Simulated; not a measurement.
# Al₂H₂F₄: single points with varied inputs

Aim: run Al₂H₂F₄ under a spread of inputs, and see what each costs and gives.

Computed with an electronic-structure code, Gaussian basis. Level: the settings change from run to run.

## (1) The relaxed structure

The geometry comes from an earlier relaxation with PBE0-D4 in a triple-zeta def2 set; it is a stationary point, not always the lowest conformer.

SMILES `[F][Al@H-]1[F+][Al@@H-]([F])[F+]1`, 8 atoms, charge 0, spin multiplicity 1.

Atoms are counted from 1 here; the program's logs count them from 0.

Bond lengths: F1–Al2 1.639 Å, Al2–F3 1.815 Å, Al2–F6 1.815 Å, Al2–H7 1.557 Å, F3–Al4 1.815 Å, Al4–F5 1.639 Å, Al4–F6 1.815 Å, Al4–H8 1.557 Å. Angles: F1–Al2–F3 109.1°, F1–Al2–F6 109.1°, F1–Al2–H7 124.4°, F3–Al2–F6 80.4°, F3–Al2–H7 112.7°, F6–Al2–H7 112.7°, Al2–F3–Al4 99.6°, F3–Al4–F5 109.1°, F3–Al4–F6 80.4°, F3–Al4–H8 112.7°, F5–Al4–F6 109.1°, F5–Al4–H8 124.4°, F6–Al4–H8 112.7°, Al2–F6–Al4 99.6°.

## (2) revPBE/def2-mTZVP

Options: a point charge of 2.00 e beside it, D3(BJ) with three-body dispersion, relativity set to none.

The input, in.yaml:

```yaml
crystal:
  periodic: [false, false, false]
  atoms:
    - {symbol: F, position_ang: [2.036141, -1.415504, 0.527350]}
    - {symbol: Al, position_ang: [1.268076, 0.031539, 0.559959]}
    - {symbol: F, position_ang: [0.451620, 0.305375, -1.037440]}
    - {symbol: Al, position_ang: [-1.274195, 0.035529, -0.545625]}
    - {symbol: F, position_ang: [-1.777852, -1.409585, -1.131190]}
    - {symbol: F, position_ang: [-0.458976, -0.225101, 1.054585]}
    - {symbol: H, position_ang: [1.875760, 1.335757, 1.155183]}
    - {symbol: H, position_ang: [-2.120584, 1.341980, -0.582813]}
basis:
  gaussian: {orbitals: def2-mTZVP, point_charges: [{charge: 2.00, position_ang: [6.788, 0.242, 0.716]}]}
hamiltonian: {xc: {name: revPBE}, dispersion: d3bjatm, pseudopotentials: {relativity: none}}
output: {forces: true}
```

The run is started by

```
$ dft run in.yaml --threads 4 --pin off --events-out ev --progress --plain --max-ram 10444MiB
```

Log:

```text
Functional definition: revPBE
  name "revPBE"
  cite "Zhang & Yang, Phys. Rev. Lett. 80, 890 (1998) doi:10.1103/PhysRevLett.80.890"
  cite "Perdew, Burke & Ernzerhof, Phys. Rev. Lett. 77, 3865 (1996) doi:10.1103/PhysRevLett.77.3865"
  parameter kappa = 1.245
  parameter beta = 0.06672455060314922
  exchange = pbe_x(kappa = kappa, mu = beta*pi^2/3)
  correlation = pbe_c(beta = beta)
1122 factors; their error is unknown
mean field evaluation 1: about -24093.5652 eV, gradient 7.4e1 eV
mean field evaluation 2: about -24064.5772 eV, gradient 1.6e2 eV
mean field evaluation 4: about -24101.1068 eV, gradient 8.6e0 eV
mean field evaluation 8: about -24101.2020 eV, gradient 1.4e-1 eV
mean field evaluation 16: about -24101.1735 eV, gradient 4.3e-5 eV
mean field -24101.17348683 eV, -885.7017892790 hartree, gradient 4.3e-5 eV, S^2 0.000000; 0 other end points of the search recorded, 0 dependent functions left out
the calculation of the forces begins
reference -24101.17355140 eV, -885.7017916518 hartree; 32, 32 occupied and 94, 94 virtual orbitals, 1122 factors
Total energy: -24101.49679963 eV, -885.7136708050 hartree
Atom 0 at     2.036141    -1.415504     0.527350 Å, force     1.074852    -0.715960     0.025706 eV/Å
Atom 1 at     1.268076     0.031539     0.559959 Å, force    -1.399455     0.529400     0.022752 eV/Å
Atom 2 at     0.451620     0.305375    -1.037440 Å, force     0.947393     0.221627    -0.483015 eV/Å
Atom 3 at    -1.274195     0.035529    -0.545625 Å, force    -1.347909     0.447008    -0.279416 eV/Å
Atom 4 at    -1.777852    -1.409585    -1.131190 Å, force    -0.044021    -0.649778    -0.227948 eV/Å
Atom 5 at    -0.458976    -0.225101     1.054585 Å, force     0.327406    -0.101900     0.822241 eV/Å
Atom 6 at     1.875760     1.335757     1.155183 Å, force     0.493737     0.153344     0.077663 eV/Å
Atom 7 at    -2.120584     1.341980    -0.582813 Å, force     0.024158     0.189160     0.027529 eV/Å
Dipole moment:    -0.351203     0.463533     0.057306 e Å
```

Run time: 1.2 s. Hardware: 4 threads of Arm Neoverse V1, shared host.

Largest force 1.496 eV/Å, dipole 2.81 D.

## (3) r2SCAN0/6-31++G**

This run has density fitting with def2-universal-jkfit, high accuracy.

Changes to in.yaml since step 2:

```diff
@@ -12,4 +12,4 @@
 basis:
-  gaussian: {orbitals: def2-mTZVP, point_charges: [{charge: 2.00, position_ang: [6.788, 0.242, 0.716]}]}
-hamiltonian: {xc: {name: revPBE}, dispersion: d3bjatm, pseudopotentials: {relativity: none}}
-output: {forces: true}
+  gaussian: {orbitals: "6-31++G**", fitting: {mean_field: def2-universal-jkfit}}
+hamiltonian: {xc: {name: r2SCAN0}}
+accuracy: high
```

Launched as before.

Log:

```text
Functional definition: r2SCAN0
  name "r2SCAN0"
  cite "Bursch, Neugebauer, Ehlert & Grimme, J. Chem. Phys. 156, 134105 (2022) doi:10.1063/5.0086040"
  cite "Furness, Kaplan, Ning, Perdew & Sun, J. Phys. Chem. Lett. 11, 8208 (2020) doi:10.1021/acs.jpclett.0c02405"
  cite "Furness, Kaplan, Ning, Perdew & Sun, J. Phys. Chem. Lett. 11, 9248 (2020) doi:10.1021/acs.jpclett.0c03077"
  parent r2scan
  parameter a = 0.25
  parameter k0 = 0.174
  parameter k1 = 0.065
  parameter a1 = 4.9479
  exchange = (1 - a)*r2scan_x(k0 = k0, k1 = k1, a1 = a1) + a*exact_x
  correlation = r2scan_c
600 factors; integrals over basis functions are off by at most 3.5e-1 eV
mean field evaluation 1: about -24090.3099 eV, gradient 6.2e1 eV
mean field evaluation 2: about -24084.8940 eV, gradient 8.8e1 eV
mean field evaluation 4: about -24095.9130 eV, gradient 2.8e0 eV
mean field evaluation 8: about -24095.9304 eV, gradient 1.6e-2 eV
mean field evaluation 16: about -24095.9304 eV, gradient 1.7e-6 eV
mean field -24095.93043292 eV, -885.5091106015 hartree, gradient 3.0e-8 eV, S^2 0.000000; 0 other end points of the search recorded, 0 dependent functions left out
reference -24095.93043486 eV, -885.5091106729 hartree; 32, 32 occupied and 102, 102 virtual orbitals, 600 factors
Total energy: -24095.93043486 eV, -885.5091106729 hartree
```

Run time: 7.5 s. Hardware: 4 threads of Arm Neoverse V1, shared host; peak memory 0.34 GiB.

## (4) r2SCAN50/cc-pVTZ-DK

This run has D3(BJ) dispersion, relativity set to none, the search for lower states set to off.

Changes to in.yaml since step 3:

```diff
@@ -12,4 +12,4 @@
 basis:
-  gaussian: {orbitals: "6-31++G**", fitting: {mean_field: def2-universal-jkfit}}
-hamiltonian: {xc: {name: r2SCAN0}}
-accuracy: high
+  gaussian: {orbitals: cc-pVTZ-DK}
+hamiltonian: {xc: {name: r2SCAN50}, dispersion: d3bj, pseudopotentials: {relativity: none}}
+scf: {lower_state_search: off}
```

The command is unchanged.

Log:

```text
Warning: the engine holds no damping parameters fitted to this dispersion correction and functional, so the run takes those fitted to r2scan50 beside the three-body term, which d3bj leaves out (hamiltonian.dispersion, under Limitations)
Functional definition: r2SCAN50
  name "r2SCAN50"
  cite "Bursch, Neugebauer, Ehlert & Grimme, J. Chem. Phys. 156, 134105 (2022) doi:10.1063/5.0086040"
  cite "Furness, Kaplan, Ning, Perdew & Sun, J. Phys. Chem. Lett. 11, 8208 (2020) doi:10.1021/acs.jpclett.0c02405"
  cite "Furness, Kaplan, Ning, Perdew & Sun, J. Phys. Chem. Lett. 11, 9248 (2020) doi:10.1021/acs.jpclett.0c03077"
  parent r2scan
  parameter a = 0.5
  parameter k0 = 0.174
  parameter k1 = 0.065
  parameter a1 = 4.9479
  exchange = (1 - a)*r2scan_x(k0 = k0, k1 = k1, a1 = a1) + a*exact_x
  correlation = r2scan_c
these checks for a lower state are left out or cut short: stability, starts, cluster_reference, orbital_swaps, neighbouring_geometries, increment
1440 factors; their error is unknown
mean field evaluation 1: about -24088.7383 eV, gradient 5.8e1 eV
mean field evaluation 2: about -24088.1075 eV, gradient 6.5e1 eV
mean field evaluation 4: about -24093.3749 eV, gradient 2.0e0 eV
mean field evaluation 8: about -24093.6426 eV, gradient 8.5e-2 eV
mean field evaluation 16: about -24093.6426 eV, gradient 3.6e-6 eV
mean field -24093.64256087 eV, -885.4250328545 hartree, gradient 3.6e-6 eV, S^2 0.000000; 0 other end points of the search recorded, 0 dependent functions left out
reference -24093.64257172 eV, -885.4250332534 hartree; 32, 32 occupied and 184, 184 virtual orbitals, 1440 factors
WARN: the results are in doubt because the basis set is contracted for relativity, which is off
Total energy: -24093.69477911 eV, -885.4269518393 hartree
In doubt: the basis set is contracted for relativity, which is off
Checks for a lower state left out: stability, starts, cluster_reference, orbital_swaps, neighbouring_geometries, increment
```

Run time: 2.3 s. Hardware: 4 threads of Arm Neoverse V1, shared host; peak memory 0.47 GiB.

## (5) BLYP/cc-pVDZ

Changes to in.yaml since step 4:

```diff
@@ -12,4 +12,4 @@
 basis:
-  gaussian: {orbitals: cc-pVTZ-DK}
-hamiltonian: {xc: {name: r2SCAN50}, dispersion: d3bj, pseudopotentials: {relativity: none}}
-scf: {lower_state_search: off}
+  gaussian: {orbitals: cc-pVDZ}
+hamiltonian: {xc: {name: BLYP}}
+output: {forces: true}
```

Same command.

Log:

```text
Functional definition: BLYP
  name "BLYP"
  cite "Becke, Phys. Rev. A 38, 3098 (1988) doi:10.1103/PhysRevA.38.3098"
  cite "Lee, Yang & Parr, Phys. Rev. B 37, 785 (1988) doi:10.1103/PhysRevB.37.785"
  parameter beta = 0.0042
  parameter a = 0.04918
  parameter b = 0.132
  parameter c = 0.2533
  parameter d = 0.349
  exchange = b88_x(beta = beta)
  correlation = lyp_c(a = a, b = b, c = c, d = d)
1166 factors; their error is unknown
mean field evaluation 1: about -24094.9832 eV, gradient 6.8e1 eV
mean field evaluation 2: about -24067.5612 eV, gradient 1.5e2 eV
mean field evaluation 4: about -24102.1501 eV, gradient 7.8e0 eV
mean field evaluation 8: about -24102.1691 eV, gradient 7.0e-2 eV
mean field -24102.16910746 eV, -885.7383776622 hartree, gradient 8.6e-6 eV, S^2 0.000000; 0 other end points of the search recorded, 0 dependent functions left out
the calculation of the forces begins
reference -24102.16949836 eV, -885.7383920273 hartree; 32, 32 occupied and 70, 70 virtual orbitals, 1166 factors
Total energy: -24102.16949836 eV, -885.7383920273 hartree
Atom 0 at     2.036141    -1.415504     0.527350 Å, force     0.896185    -1.665116    -0.032153 eV/Å
Atom 1 at     1.268076     0.031539     0.559959 Å, force     0.636692     1.461288     0.647635 eV/Å
Atom 2 at     0.451620     0.305375    -1.037440 Å, force     0.473187     0.318979    -1.086030 eV/Å
Atom 3 at    -1.274195     0.035529    -0.545625 Å, force    -0.904591     1.463688    -0.022533 eV/Å
Atom 4 at    -1.777852    -1.409585    -1.131190 Å, force    -0.592052    -1.662979    -0.679354 eV/Å
Atom 5 at    -0.458976    -0.225101     1.054585 Å, force    -0.480226    -0.236229     1.103912 eV/Å
Atom 6 at     1.875760     1.335757     1.155183 Å, force     0.057207     0.160088     0.065480 eV/Å
Atom 7 at    -2.120584     1.341980    -0.582813 Å, force    -0.086403     0.160281     0.003043 eV/Å
Dipole moment:    -0.040493     0.443295     0.094749 e Å
```

Wall time 1 s (4 threads of Arm Neoverse V1, shared host).

Largest force 1.891 eV/Å, dipole 2.19 D.

## (6) BHLYP/def2-mTZVP

Set apart from the defaults: multiplicity 3, relativity set to scalar.

Changes to in.yaml since step 5:

```diff
@@ -12,4 +12,4 @@
 basis:
-  gaussian: {orbitals: cc-pVDZ}
-hamiltonian: {xc: {name: BLYP}}
-output: {forces: true}
+  gaussian: {orbitals: def2-mTZVP}
+magnetization: {spin_polarized: true, initial_magnetization: 2}
+hamiltonian: {xc: {name: BHLYP}, pseudopotentials: {relativity: scalar}}
```

The command is unchanged.

Log:

```text
Functional definition: BHLYP
  name "BHLYP"
  cite "Becke, J. Chem. Phys. 98, 1372 (1993) doi:10.1063/1.464304"
  cite "Becke, Phys. Rev. A 38, 3098 (1988) doi:10.1103/PhysRevA.38.3098"
  cite "Lee, Yang & Parr, Phys. Rev. B 37, 785 (1988) doi:10.1103/PhysRevB.37.785"
  parameter a = 0.5
  exchange = (1 - a)*b88_x + a*exact_x
  correlation = lyp_c
1040 factors; integrals over basis functions are off by at most 8.2e-4 eV
mean field evaluation 1: about -24119.3275 eV, gradient 4.6e1 eV
mean field evaluation 2: about -24108.2126 eV, gradient 7.4e1 eV
mean field evaluation 4: about -24125.8506 eV, gradient 2.9e0 eV
mean field evaluation 8: about -24125.9962 eV, gradient 4.6e-1 eV
mean field evaluation 16: about -24126.0125 eV, gradient 2.6e-2 eV
mean field evaluation 32: about -24126.5734 eV, gradient 3.6e-5 eV
mean field -24126.57337444 eV, -886.6352179317 hartree, gradient 1.3e-5 eV, S^2 2.001846; 4 other end points of the search recorded, 0 dependent functions left out
reference -24126.57356828 eV, -886.6352250554 hartree; 33, 31 occupied and 93, 95 virtual orbitals, 1040 factors
Total energy: -24126.57356828 eV, -886.6352250554 hartree
Relativity: scalar
```

Run time: 6.5 s. Hardware: 4 threads of Arm Neoverse V1, shared host; peak memory 0.39 GiB.

⟨S²⟩ 2.002.

(Part 1 of 2 ends here.)
